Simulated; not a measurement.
**Si₂F₆: a spread of methods and bases**

How do the results and run time of Si₂F₆ respond when the settings are drawn wide?

Method: the settings change from run to run; program: unnamed code, Gaussian basis.

### Step 1. The relaxed structure

An earlier PBE0-D4 in a triple-zeta def2 set relaxation fixed the geometry.

SMILES `F[Si](F)(F)[Si](F)(F)F`, 8 atoms, charge 0, spin multiplicity 1.

Atoms are counted from 1 here; the program's logs count them from 0.

Bond lengths: F1–Si2 1.574 Å, Si2–F3 1.574 Å, Si2–F4 1.574 Å, Si2–Si5 2.331 Å, Si5–F6 1.574 Å, Si5–F7 1.574 Å, Si5–F8 1.574 Å. Angles: F1–Si2–F3 108.3°, F1–Si2–F4 108.3°, F1–Si2–Si5 110.6°, F3–Si2–F4 108.3°, F3–Si2–Si5 110.6°, F4–Si2–Si5 110.6°, Si2–Si5–F6 110.6°, Si2–Si5–F7 110.6°, Si2–Si5–F8 110.6°, F6–Si5–F7 108.3°, F6–Si5–F8 108.3°, F7–Si5–F8 108.3°.

### Step 2. SVWN5/def2-mTZVP

Options: atoms shaken by 0.15 Å.

File in.yaml:

```yaml
crystal:
  periodic: [false, false, false]
  atoms:
    - {symbol: F, position_ang: [0.118888, -1.979535, 1.346418]}
    - {symbol: Si, position_ang: [0.472196, -0.930357, -0.045415]}
    - {symbol: F, position_ang: [0.840475, -1.951009, -1.462578]}
    - {symbol: F, position_ang: [1.888218, -0.104178, 0.580375]}
    - {symbol: Si, position_ang: [-0.827216, 0.928924, 0.191196]}
    - {symbol: F, position_ang: [-0.745441, 1.734446, 0.966273]}
    - {symbol: F, position_ang: [-0.378927, 1.985846, -1.292229]}
    - {symbol: F, position_ang: [-2.458874, 0.406883, -0.677046]}
basis:
  gaussian: {orbitals: def2-mTZVP}
hamiltonian: {xc: {name: SVWN5}}
```

On the command line:

```bash
$ dft run in.yaml --threads 2 --pin off --events-out ev --progress --plain --max-ram 22528MiB --backend cpu
```

Log:

```text
Functional definition: SVWN5
  name "SVWN5"
  cite "Dirac, Proc. Camb. Phil. Soc. 26, 376 (1930) doi:10.1017/S0305004100016108"
  cite "Slater, Phys. Rev. 81, 385 (1951) doi:10.1103/PhysRev.81.385"
  cite "Vosko, Wilk & Nusair, Can. J. Phys. 58, 1200 (1980) doi:10.1139/p80-159"
  exchange = slater_x
  correlation = vwn5_c
1286 factors; their error is unknown
mean field evaluation 1: about -31883.3799 eV, gradient 9.0e1 eV
mean field evaluation 2: about -31794.3049 eV, gradient 2.5e2 eV
mean field evaluation 4: about -31893.9707 eV, gradient 1.6e1 eV
mean field evaluation 8: about -31894.2986 eV, gradient 4.5e-1 eV
mean field evaluation 16: about -31894.2873 eV, gradient 2.1e-4 eV
mean field -31894.28731570 eV, -1172.0934401276 hartree, gradient 1.7e-5 eV, S^2 0.000000; 0 other end points of the search recorded, 0 dependent functions left out
reference -31894.28735137 eV, -1172.0934414385 hartree; 41, 41 occupied and 117, 117 virtual orbitals, 1286 factors
Total energy: -31894.28735137 eV, -1172.0934414385 hartree
```

Wall time 1.3 s (2 threads of AMD EPYC 7R13, shared host); peak memory 0.25 GiB.

### Step 3. wB97X/STO-3G

Set apart from the defaults: multiplicity 3, atoms shaken by 0.15 Å, high accuracy.

File in.yaml:

```yaml
crystal:
  periodic: [false, false, false]
  atoms:
    - {symbol: F, position_ang: [0.223902, -1.537514, 1.396710]}
    - {symbol: Si, position_ang: [0.568696, -0.736338, 0.335518]}
    - {symbol: F, position_ang: [0.942105, -2.001043, -0.925127]}
    - {symbol: F, position_ang: [2.045862, -0.073976, 0.549053]}
    - {symbol: Si, position_ang: [-0.596596, 0.755191, -0.204302]}
    - {symbol: F, position_ang: [-0.871873, 1.818764, 1.149947]}
    - {symbol: F, position_ang: [-0.323369, 1.708175, -1.383117]}
    - {symbol: F, position_ang: [-2.538981, 0.097179, -0.430893]}
basis:
  gaussian: {orbitals: STO-3G}
magnetization: {spin_polarized: true, initial_magnetization: 2}
hamiltonian: {xc: {name: wB97X}}
accuracy: high
```

Launched as before.

Log, cut to the lines that bear on the results:

```text
Functional definition: wB97X
  name "wB97X"
  cite "Chai & Head-Gordon, J. Chem. Phys. 128, 084106 (2008) doi:10.1063/1.2834918"
  cite "Becke, J. Chem. Phys. 107, 8554 (1997) doi:10.1063/1.475007"
[...]
  # The coefficients of nought are those of the uniform gas.
[...]
      + exact_x_lr(omega)
[...]
      + integral(e_c_pw_opposite_spin*poly(b97_u_opposite, 1, cos1, cos2, cos3, cos4))
1040 factors; integrals over basis functions are off by at most 4.0e-8 eV
286 factors; integrals over basis functions are off by at most 9.9e-10 eV
[...]
mean field -31627.69561696 eV, -1162.2963759012 hartree, gradient 4.7e-8 eV, S^2 2.002409; 4 other end points of the search recorded, 0 dependent functions left out
reference -31627.69561569 eV, -1162.2963758546 hartree; 42, 40 occupied and 6, 8 virtual orbitals, 1040 factors
Total energy: -31627.69561569 eV, -1162.2963758546 hartree
```

It took 66 s on 2 threads of AMD EPYC 7R13, shared host; peak memory 0.95 GiB.

⟨S²⟩ 2.002.

### Step 4. B3LYP5/def2-TZVPD

Options: charge +1, multiplicity 2, high accuracy.

File in.yaml:

```yaml
crystal:
  periodic: [false, false, false]
  atoms:
    - {symbol: F, position_ang: [0.372285, -1.843298, 1.267982]}
    - {symbol: Si, position_ang: [0.800462, -0.855339, 0.119803]}
    - {symbol: F, position_ang: [0.946687, -1.679905, -1.213021]}
    - {symbol: F, position_ang: [2.207837, -0.252534, 0.485359]}
    - {symbol: Si, position_ang: [-0.777441, 0.840998, -0.133868]}
    - {symbol: F, position_ang: [-0.932196, 1.657943, 1.202685]}
    - {symbol: F, position_ang: [-0.343118, 1.835727, -1.273865]}
    - {symbol: F, position_ang: [-2.182216, 0.239309, -0.511074]}
basis:
  gaussian: {orbitals: def2-TZVPD}
total_charge: 1
magnetization: {spin_polarized: true, initial_magnetization: 1}
hamiltonian: {xc: {name: B3LYP5}}
accuracy: high
output: {forces: true}
```

On the command line:

```bash
$ dft run in.yaml --threads 2 --pin off --events-out ev --progress --plain --max-ram 22528MiB --backend cuda --devices 0, --max-vram 18GiB
```

Log, cut to the lines that bear on the results:

```text
Functional definition: B3LYP5
  name "B3LYP5"
  cite "Stephens, Devlin, Chabalowski & Frisch, J. Phys. Chem. 98, 11623 (1994) doi:10.1021/j100096a001"
  cite "Becke, Phys. Rev. A 38, 3098 (1988) doi:10.1103/PhysRevA.38.3098"
  cite "Lee, Yang & Parr, Phys. Rev. B 37, 785 (1988) doi:10.1103/PhysRevB.37.785"
  cite "Vosko, Wilk & Nusair, Can. J. Phys. 58, 1200 (1980) doi:10.1139/p80-159"
[...]
5064 factors; integrals over basis functions are off by at most 2.0e-8 eV
[...]
mean field -32055.55721492 eV, -1178.0199996113 hartree, gradient 3.2e-8 eV, S^2 0.753162; 0 other end points of the search recorded, 0 dependent functions left out
[...]
reference -32055.55726650 eV, -1178.0200015069 hartree; 41, 40 occupied and 285, 286 virtual orbitals, 5064 factors
Total energy: -32055.55726650 eV, -1178.0200015069 hartree
Atom 0 at     0.372285    -1.843298     1.267982 Å, force    -0.613138     1.008865    -0.392864 eV/Å
Atom 1 at     0.800462    -0.855339     0.119803 Å, force     3.917278    -4.211236     0.629884 eV/Å
Atom 2 at     0.946687    -1.679905    -1.213021 Å, force    -0.751472     0.969753     0.206742 eV/Å
Atom 3 at     2.207837    -0.252534     0.485359 Å, force    -1.056670     0.624348    -0.203248 eV/Å
Atom 4 at    -0.777441     0.840998    -0.133868 Å, force    -3.916964     4.211759    -0.629134 eV/Å
Atom 5 at    -0.932196     1.657943     1.202685 Å, force     0.754010    -0.967528    -0.207820 eV/Å
Atom 6 at    -0.343118     1.835727    -1.273865 Å, force     0.610944    -1.011194     0.390174 eV/Å
Atom 7 at    -2.182216     0.239309    -0.511074 Å, force     1.056012    -0.624767     0.206266 eV/Å
Dipole moment:    -0.000053    -0.000076    -0.000093 e Å
```

It took 11 s on 1 × H100 (card shared with other runs) with 2 threads of AMD EPYC 7R13, shared host; peak host memory 1.4 GiB.

Largest force 5.786 eV/Å, ⟨S²⟩ 0.753.

### Step 5. revPBE/cc-pVDZ

Set apart from the defaults: charge +1, multiplicity 2, atoms shaken by 0.08 Å, density fitting with cc-pVTZ-jkfit, a grid of angular degree 11, D4 dispersion.

File in.yaml:

```yaml
crystal:
  periodic: [false, false, false]
  atoms:
    - {symbol: F, position_ang: [0.321579, -1.905665, 1.223505]}
    - {symbol: Si, position_ang: [0.767909, -0.875807, 0.103701]}
    - {symbol: F, position_ang: [0.922860, -1.704485, -1.214811]}
    - {symbol: F, position_ang: [2.096136, -0.326618, 0.528327]}
    - {symbol: Si, position_ang: [-0.826164, 0.838052, -0.055260]}
    - {symbol: F, position_ang: [-0.877830, 1.759960, 1.176138]}
    - {symbol: F, position_ang: [-0.417190, 1.844096, -1.298534]}
    - {symbol: F, position_ang: [-2.207750, 0.302932, -0.405445]}
basis:
  gaussian: {orbitals: cc-pVDZ, fitting: {mean_field: cc-pVTZ-jkfit}, final_grid: {core_spheres: 5, valence_spheres: 4, degree: 11}}
total_charge: 1
magnetization: {spin_polarized: true, initial_magnetization: 1}
hamiltonian: {xc: {name: revPBE}, dispersion: d4}
output: {forces: true}
```

On the command line:

```bash
$ dft run in.yaml --threads 2 --pin off --events-out ev --progress --plain --max-ram 22528MiB --backend cpu
```

Log, cut to the lines that bear on the results:

```text
Functional definition: revPBE
  name "revPBE"
  cite "Zhang & Yang, Phys. Rev. Lett. 80, 890 (1998) doi:10.1103/PhysRevLett.80.890"
  cite "Perdew, Burke & Ernzerhof, Phys. Rev. Lett. 77, 3865 (1996) doi:10.1103/PhysRevLett.77.3865"
[...]
716 factors; integrals over basis functions are off by at most 1.6e-1 eV
[...]
mean field -32043.85385776 eV, -1177.5899091684 hartree, gradient 1.5e-5 eV, S^2 0.751248; 4 other end points of the search recorded, 0 dependent functions left out
[...]
reference -32043.85389792 eV, -1177.5899106443 hartree; 41, 40 occupied and 79, 80 virtual orbitals, 716 factors
Total energy: -32044.44558615 eV, -1177.6116547857 hartree
Atom 0 at     0.321579    -1.905665     1.223505 Å, force    -1.483676    -0.664841     1.578106 eV/Å
Atom 1 at     0.767909    -0.875807     0.103701 Å, force    -2.072098    -2.929143    -0.446989 eV/Å
Atom 2 at     0.922860    -1.704485    -1.214811 Å, force    -0.478183    -0.660334    -2.724651 eV/Å
Atom 3 at     2.096136    -0.326618     0.528327 Å, force     5.222769     3.287355     1.707208 eV/Å
Atom 4 at    -0.826164     0.838052    -0.055260 Å, force     1.511798     2.919588    -2.743921 eV/Å
Atom 5 at    -0.877830     1.759960     1.176138 Å, force     0.491445     1.480408     3.682525 eV/Å
Atom 6 at    -0.417190     1.844096    -1.298534 Å, force     0.828848    -0.833398    -0.126928 eV/Å
Atom 7 at    -2.207750     0.302932    -0.405445 Å, force    -4.020904    -2.599635    -0.925350 eV/Å
Dipole moment:    -0.008988    -0.014741     0.047843 e Å
```

It took 4.4 s on 2 threads of AMD EPYC 7R13, shared host.

Largest force 6.403 eV/Å, ⟨S²⟩ 0.751.

### Step 6. PBE0/def2-TZVP

This run has D3(BJ) with three-body dispersion, relativity set to scalar.

File in.yaml:

```yaml
crystal:
  periodic: [false, false, false]
  atoms:
    - {symbol: F, position_ang: [0.372285, -1.843298, 1.267982]}
    - {symbol: Si, position_ang: [0.800462, -0.855339, 0.119803]}
    - {symbol: F, position_ang: [0.946687, -1.679905, -1.213021]}
    - {symbol: F, position_ang: [2.207837, -0.252534, 0.485359]}
    - {symbol: Si, position_ang: [-0.777441, 0.840998, -0.133868]}
    - {symbol: F, position_ang: [-0.932196, 1.657943, 1.202685]}
    - {symbol: F, position_ang: [-0.343118, 1.835727, -1.273865]}
    - {symbol: F, position_ang: [-2.182216, 0.239309, -0.511074]}
basis:
  gaussian: {orbitals: def2-TZVP}
hamiltonian: {xc: {name: PBE0}, dispersion: d3bjatm, pseudopotentials: {relativity: scalar}}
output: {forces: true}
```

The command is unchanged.

Log, cut to the lines that bear on the results:

```text
Functional definition: PBE0
  name "PBE0"
  cite "Adamo & Barone, J. Chem. Phys. 110, 6158 (1999) doi:10.1063/1.478522"
  cite "Perdew, Burke & Ernzerhof, Phys. Rev. Lett. 77, 3865 (1996) doi:10.1103/PhysRevLett.77.3865"
  parent pbe
[...]
1472 factors; their error is unknown
[...]
mean field -32096.58026440 eV, -1179.5275688730 hartree, gradient 5.3e-5 eV, S^2 0.000000; 0 other end points of the search recorded, 0 dependent functions left out
[...]
reference -32096.58028882 eV, -1179.5275697706 hartree; 41, 41 occupied and 219, 219 virtual orbitals, 1472 factors
Total energy: -32096.73072756 eV, -1179.5330982925 hartree
Relativity: scalar
Atom 0 at     0.372285    -1.843298     1.267982 Å, force     0.006037     0.013187    -0.015711 eV/Å
Atom 1 at     0.800462    -0.855339     0.119803 Å, force    -0.012206     0.012819    -0.002086 eV/Å
Atom 2 at     0.946687    -1.679905    -1.213021 Å, force    -0.001377     0.011029     0.018044 eV/Å
Atom 3 at     2.207837    -0.252534     0.485359 Å, force    -0.018743    -0.008714    -0.004705 eV/Å
Atom 4 at    -0.777441     0.840998    -0.133868 Å, force     0.012140    -0.012655     0.002605 eV/Å
Atom 5 at    -0.932196     1.657943     1.202685 Å, force     0.001869    -0.010609    -0.018172 eV/Å
Atom 6 at    -0.343118     1.835727    -1.273865 Å, force    -0.006626    -0.013654     0.015102 eV/Å
Atom 7 at    -2.182216     0.239309    -0.511074 Å, force     0.018906     0.008596     0.004922 eV/Å
Dipole moment:    -0.000042    -0.000068    -0.000083 e Å
```

It took 7.5 s on 2 threads of AMD EPYC 7R13, shared host; peak memory 0.85 GiB.

Largest force 0.021 eV/Å, dipole 0.00 D.

[end of part 1 of 2]
